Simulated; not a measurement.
# MgCdS2: equation of state with r2SCAN

MgCdS2:

```
CELL_PARAMETERS angstrom
3.80768 0.00000 0.00000
0.00000 3.80768 0.00000
0.00000 0.00000 5.38570
ATOMIC_POSITIONS crystal
Cd 0.00000 0.00000 0.00000
S 0.50000 0.50000 0.00000
S 0.00000 0.00000 0.50000
Mg 0.50000 0.50000 0.50000
```

The cell comes from a database or a generator and needn't be the stable form of this composition.

```
Program             : unnamed code
Task                : equation of state
Functional          : r2SCAN
Potentials or basis : built-in PAW
Cutoff              : 500 eV
Density cutoff      : 2000 eV
k mesh              : 7 × 7 × 5
Occupations         : fermi-dirac, width 0.05 eV
Spin                : no spin polarisation
```

```
Equilibrium volume                        : 19.14 Å³/atom
Bulk modulus at fixed shape and positions : 81 GPa
Pressure derivative of the bulk modulus   : 4.4
```

Energy against volume, from the lowest point:
| volume (Å³/atom) | energy (meV/atom) |
| --- | --- |
| 18.350 | 9.04 |
| 18.740 | 2.25 |
| 19.131 | 0.00 |
| 19.521 | 1.82 |
| 19.911 | 7.28 |
| 20.302 | 16.02 |
| 20.692 | 27.68 |

All runs of the series together: 36 s on 2 threads of Arm Neoverse V1, on a shared host.

Caveat: the cell was scaled at fixed shape and fractional positions, which overstates the stiffness of a crystal with free parameters, most of all of layers and chains; the PAW data sets were made with another functional, which shifts forces and pressure a little.
